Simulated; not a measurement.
# BeMg− (doublet): correlated methods under varied settings at distance Be1–Mg2 = 2.422 Å, part 2 of 2

Gaussian basis; the settings change from run to run.

**9. MRCISD+Q(relaxed)(5,5)/def2-mTZVP**

The input, in.yaml:

```yaml
crystal:
  periodic: [false, false, false]
  atoms:
    - {symbol: Be, position_ang: [0.000000, 0.000000, 0.000000]}
    - {symbol: Mg, position_ang: [0.000000, 0.000000, 2.422000]}
basis:
  gaussian: {orbitals: def2-mTZVP}
total_charge: -1
magnetization: {spin_polarized: false, initial_magnetization: 1}
correlation: {method: fic_mrcisd_q_relaxed, electrons: all, active_space: {window: {electrons: 5, orbitals: 5}}}
scf: {lower_state_search: full}
```

On the command line:

```console
$ dft run in.yaml --threads 1 --pin off --events-out ev --progress --plain --max-ram 2393MiB
```

What it wrote:

```text
Functional definition: HF
  name "HF"
  cite "Fock, Z. Phys. 61, 126 (1930) doi:10.1007/BF01340294"
  parent pbe
  exchange = exact_x
  correlation = 0
292 factors; integrals over basis functions are off by at most 1.7e-4 eV
mean field evaluation 1: about -5825.6086 eV, gradient 6.6e0 eV
mean field evaluation 2: about -5825.6365 eV, gradient 6.5e0 eV
mean field evaluation 4: about -5826.9235 eV, gradient 1.9e0 eV
mean field evaluation 8: about -5827.0808 eV, gradient 1.5e-1 eV
mean field evaluation 16: about -5827.0826 eV, gradient 2.0e-6 eV
mean field evaluation 32: about -5827.0763 eV, gradient 3.0e-1 eV
mean field evaluation 64: about -5826.9234 eV, gradient 1.7e0 eV
mean field evaluation 96: about -5826.8876 eV, gradient 1.9e0 eV
a density is far from that of the atoms, so the factors are made again for it
308 factors; integrals over basis functions are off by at most 4.0e-5 eV
mean field evaluation 128: about -5827.0766 eV, gradient 4.9e-1 eV
mean field evaluation 160: about -5827.0522 eV, gradient 1.3e0 eV
mean field evaluation 192: about -5827.0011 eV, gradient 1.9e-3 eV
mean field evaluation 224: about -5827.0824 eV, gradient 3.4e-2 eV
mean field -5827.08247926 eV, -214.1413313744 hartree, gradient 8.6e-6 eV, S^2 0.750000; 11 other end points of the search recorded, 0 dependent functions left out
reference -5827.08247926 eV, -214.1413313744 hartree; 9, 8 occupied and 16, 17 virtual orbitals, 308 factors
state -5827.76354438 eV, -214.1663600560 hartree
contracted CI cycle   1: correlation 0.00000000 eV, 0.0000000000 hartree, residual 2.80e1 eV
contracted CI cycle   2: correlation -3.15641968 eV, -0.1159962838 hartree, residual 3.04e0 eV
contracted CI cycle   3: correlation -3.26971499 eV, -0.1201598096 hartree, residual 1.01e0 eV
contracted CI cycle   4: correlation -3.28143895 eV, -0.1205906573 hartree, residual 3.13e-1 eV
contracted CI cycle   5: correlation -3.28285672 eV, -0.1206427592 hartree, residual 1.18e-1 eV
contracted CI cycle   6: correlation -3.28308589 eV, -0.1206511811 hartree, residual 4.91e-2 eV
contracted CI cycle   7: correlation -3.28312139 eV, -0.1206524856 hartree, residual 2.08e-2 eV
contracted CI cycle   8: correlation -3.28312670 eV, -0.1206526808 hartree, residual 6.65e-3 eV
contracted CI cycle   9: correlation -3.28312733 eV, -0.1206527041 hartree, residual 2.46e-3 eV
contracted CI cycle  10: correlation -3.28312742 eV, -0.1206527071 hartree, residual 8.83e-4 eV
state -5827.76354438 eV, -214.1663600560 hartree; corrected -5831.22187761 eV, -214.2934514580 hartree
Total energy: -5831.22187761 eV, -214.2934514580 hartree
```

Run time: 2.3 s. Hardware: 1 thread of Arm Neoverse V1, shared host.

From the report: 48 determinants; active occupations 1.98, 1.84, 1.00, 0.11, 0.06.

**10. CCSD on UHF/aug-cc-pVDZ**

The input, in.yaml:

```yaml
crystal:
  periodic: [false, false, false]
  atoms:
    - {symbol: Be, position_ang: [0.000000, 0.000000, 0.000000]}
    - {symbol: Mg, position_ang: [0.000000, 0.000000, 2.422000]}
basis:
  gaussian: {orbitals: aug-cc-pVDZ}
total_charge: -1
magnetization: {spin_polarized: true, initial_magnetization: 1}
correlation: {method: ccsd, electrons: valence, diis_vectors: 2}
```

Same command.

What it wrote:

```text
Functional definition: HF
  name "HF"
  cite "Fock, Z. Phys. 61, 126 (1930) doi:10.1007/BF01340294"
  parent pbe
  exchange = exact_x
  correlation = 0
473 factors; integrals over basis functions are off by at most 6.7e-4 eV
mean field evaluation 1: about -5825.7021 eV, gradient 6.3e0 eV
mean field evaluation 2: about -5825.7074 eV, gradient 6.3e0 eV
mean field evaluation 4: about -5826.9547 eV, gradient 8.6e-1 eV
mean field evaluation 8: about -5826.9811 eV, gradient 8.6e-1 eV
mean field evaluation 16: about -5827.6652 eV, gradient 5.5e-1 eV
mean field evaluation 32: about -5827.8587 eV, gradient 1.9e-4 eV
mean field evaluation 64: about -5827.5593 eV, gradient 2.2e-3 eV
mean field evaluation 96: about -5827.8462 eV, gradient 3.2e-1 eV
mean field evaluation 128: about -5825.7021 eV, gradient 6.3e0 eV
mean field evaluation 160: about -5826.9397 eV, gradient 2.7e-1 eV
mean field evaluation 192: about -5827.7307 eV, gradient 1.2e0 eV
mean field evaluation 224: about -5827.7779 eV, gradient 1.0e0 eV
mean field evaluation 256: about -5826.9481 eV, gradient 2.9e-1 eV
mean field evaluation 288: about -5827.4258 eV, gradient 1.6e0 eV
mean field evaluation 320: about -5827.8573 eV, gradient 6.1e-2 eV
mean field evaluation 352: about -5827.5570 eV, gradient 2.4e-1 eV
mean field evaluation 384: about -5827.8363 eV, gradient 1.8e-1 eV
mean field evaluation 416: about -5827.5117 eV, gradient 1.1e0 eV
mean field evaluation 448: about -5827.5592 eV, gradient 1.6e-2 eV
mean field evaluation 480: about -5827.8436 eV, gradient 2.8e-1 eV
mean field evaluation 512: about -5827.3161 eV, gradient 1.8e-1 eV
mean field evaluation 544: about -5827.2737 eV, gradient 5.8e-1 eV
mean field evaluation 576: about -5827.3746 eV, gradient 2.7e-1 eV
mean field evaluation 608: about -5827.8587 eV, gradient 6.6e-3 eV
mean field evaluation 640: about -5826.8489 eV, gradient 1.4e0 eV
mean field evaluation 672: about -5823.6512 eV, gradient 3.5e0 eV
mean field evaluation 704: about -5826.5791 eV, gradient 1.4e-1 eV
mean field evaluation 736: about -5826.9230 eV, gradient 1.1e-2 eV
mean field evaluation 768: about -5826.5104 eV, gradient 6.4e-1 eV
mean field evaluation 800: about -5826.6568 eV, gradient 5.6e-1 eV
mean field evaluation 832: about -5826.6525 eV, gradient 5.4e-1 eV
mean field evaluation 864: about -5826.6683 eV, gradient 8.8e-4 eV
mean field evaluation 896: about -5826.8468 eV, gradient 1.8e0 eV
mean field evaluation 928: about -5826.5273 eV, gradient 5.1e-1 eV
mean field evaluation 960: about -5826.6055 eV, gradient 3.3e-1 eV
mean field evaluation 992: about -5826.5618 eV, gradient 3.6e-1 eV
mean field evaluation 1024: about -5825.7718 eV, gradient 2.3e0 eV
mean field evaluation 1056: about -5825.8867 eV, gradient 4.0e-1 eV
mean field evaluation 1088: about -5826.1295 eV, gradient 2.5e-1 eV
mean field evaluation 1120: about -5825.7997 eV, gradient 1.1e0 eV
mean field evaluation 1152: about -5823.5050 eV, gradient 2.5e0 eV
mean field evaluation 1184: about -5827.3073 eV, gradient 9.6e-1 eV
mean field evaluation 1216: about -5826.2626 eV, gradient 3.0e0 eV
mean field evaluation 1248: about -5826.8843 eV, gradient 2.3e0 eV
mean field evaluation 1280: about -5826.0882 eV, gradient 3.2e0 eV
mean field evaluation 1312: about -5824.8551 eV, gradient 2.6e0 eV
mean field evaluation 1344: about -5827.5083 eV, gradient 4.5e-2 eV
mean field -5827.85869962 eV, -214.1698569465 hartree, gradient 1.8e-6 eV, S^2 1.506553; 34 other end points of the search recorded, 0 dependent functions left out
determinant -5827.85869962 eV, -214.1698569465 hartree, with singles and doubles -5830.21677357 eV, -214.2565145658 hartree
determinant -5827.80160310 eV, -214.1677586883 hartree, with singles and doubles -5830.18002876 eV, -214.2551642191 hartree
determinant -5827.55930914 eV, -214.1588545493 hartree, with singles and doubles -5830.14576131 eV, -214.2539049133 hartree
determinant -5827.19927220 eV, -214.1456234357 hartree, with singles and doubles -5829.17665885 eV, -214.2182910550 hartree
determinant -5826.94665202 eV, -214.1363398153 hartree, with singles and doubles -5829.16450115 eV, -214.2178442678 hartree
determinant -5826.92304444 eV, -214.1354722530 hartree, with singles and doubles -5829.16478997 eV, -214.2178548816 hartree
determinant -5826.90905068 eV, -214.1349579919 hartree, with singles and doubles -5828.93122820 eV, -214.2092716449 hartree
determinant -5826.66833144 eV, -214.1261117229 hartree, with singles and doubles -5828.84469301 eV, -214.2060915353 hartree
determinant -5826.57419511 eV, -214.1226522763 hartree, with singles and doubles -5828.64013602 eV, -214.1985742045 hartree
determinant -5826.44272940 eV, -214.1178210006 hartree, with singles and doubles -5828.90787652 eV, -214.2084134863 hartree
determinant -5826.41254143 eV, -214.1167116133 hartree, with singles and doubles -5829.33779080 eV, -214.2242125447 hartree
determinant -5826.13566237 eV, -214.1065364957 hartree, with singles and doubles -5828.04770014 eV, -214.1768025877 hartree
determinant -5825.78716008 eV, -214.0937292726 hartree, with singles and doubles -5827.58408052 eV, -214.1597648807 hartree
determinant -5827.85869962 eV, -214.1698569465 hartree, with singles and doubles -5830.20873295 eV, -214.2562190785 hartree
determinant -5827.80160310 eV, -214.1677586883 hartree, with singles and doubles -5830.17209108 eV, -214.2548725145 hartree
determinant -5827.55930914 eV, -214.1588545493 hartree, with singles and doubles -5830.12587600 eV, -214.2531741417 hartree
determinant -5827.19927220 eV, -214.1456234357 hartree, with singles and doubles -5829.17767858 eV, -214.2183285294 hartree
determinant -5826.94665202 eV, -214.1363398153 hartree, with singles and doubles -5829.16673858 eV, -214.2179264917 hartree
determinant -5826.92304444 eV, -214.1354722530 hartree, with singles and doubles -5829.16279030 eV, -214.2177813950 hartree
determinant -5826.90905068 eV, -214.1349579919 hartree, with singles and doubles -5828.92541604 eV, -214.2090580520 hartree
determinant -5826.66833144 eV, -214.1261117229 hartree, with singles and doubles -5828.85417034 eV, -214.2064398207 hartree
determinant -5826.57419511 eV, -214.1226522763 hartree, with singles and doubles -5828.62992562 eV, -214.1981989792 hartree
determinant -5826.44272940 eV, -214.1178210006 hartree, with singles and doubles -5828.90637408 eV, -214.2083582729 hartree
determinant -5826.41254143 eV, -214.1167116133 hartree, with singles and doubles -5828.24219943 eV, -214.1839503045 hartree
determinant -5827.85869962 eV, -214.1698569465 hartree, with singles and doubles -5830.23973082 eV, -214.2573582290 hartree
determinant -5827.80160310 eV, -214.1677586883 hartree, with singles and doubles -5830.21284670 eV, -214.2563702559 hartree
determinant -5827.55930914 eV, -214.1588545493 hartree, with singles and doubles -5830.12659894 eV, -214.2532007092 hartree
determinant -5827.50835043 eV, -214.1569818511 hartree, with singles and doubles -5830.29313142 eV, -214.2593206651 hartree
1 core orbitals not correlated: weight in the atoms' cores, before any rotation towards them, 1.000 or more for the frozen orbitals, at most 0.000 for the correlated occupied ones
reference -5827.85869962 eV, -214.1698569465 hartree; 8, 7 occupied and 41, 42 virtual orbitals, 473 factors
second order -1.52178604 eV of doubles, -0.00000000 eV of singles
cycle   1  -2.38103076 eV  change    4.3e-7 eV  update   4.1e-6
Total energy: -5830.23973038 eV, -214.2573582131 hartree
```

It took 28 s on 1 thread of Arm Neoverse V1, shared host.

From the report: ⟨S²⟩ of the determinant 1.507 (pure doublet: 0.75); correlation -2.3810 eV; T1 0.074; largest double amplitude 0.13. The determinant is far from a pure spin state, so its energy mixes those of several spin states (harmless only where they are near-degenerate, as at dissociation).

**11. All runs side by side**

| level | correlated | functions | energy (eV) | time |
| --- | --- | --- | --- | --- |
| MP2 on UHF/def2-mTZVP | all | 25 | -5830.3956 | 0.96 s |
| CISDT/def2-SVP | outside noble gas | 27 | -5827.2182 | 1.1 s |
| CASSCF(5,5)/6-31G* (relativity set) |  | 34 | -5835.4523 | 1.1 s |
| CCSDT(Q)/B/STO-3G (on PBE orbitals) | outside noble gas | 14 | -5747.6807 | 6 s |
| MP2 on UHF/aug-cc-pVDZ | all | 50 | -5829.3807 | 3 s |
| CCSD(T)/6-31++G** (on B3LYP orbitals) | outside noble gas | 42 | -5829.6573 | 14 s |
| HF/cc-pVDZ |  | 32 | -5827.2486 | 0.36 s |
| MRCISD+Q(relaxed)(5,5)/def2-mTZVP | all | 25 | -5831.2219 | 2.3 s |
| CCSD on UHF/aug-cc-pVDZ | valence | 50 | -5830.2397 | 28 s |

**12. Summary of results**

This closing draws on all 2 parts.

| quantity | value |
| --- | --- |
| runs | 9 |
| quickest | HF/cc-pVDZ, 0.36 s |
| slowest | CCSD on UHF/aug-cc-pVDZ, 28 s |

What this shows: Total energies in different bases, with other cores or another treatment of relativity can't be set against each other. CCSD on UHF/aug-cc-pVDZ took 76 times as long as HF/cc-pVDZ; the jobs differ in more than the method.
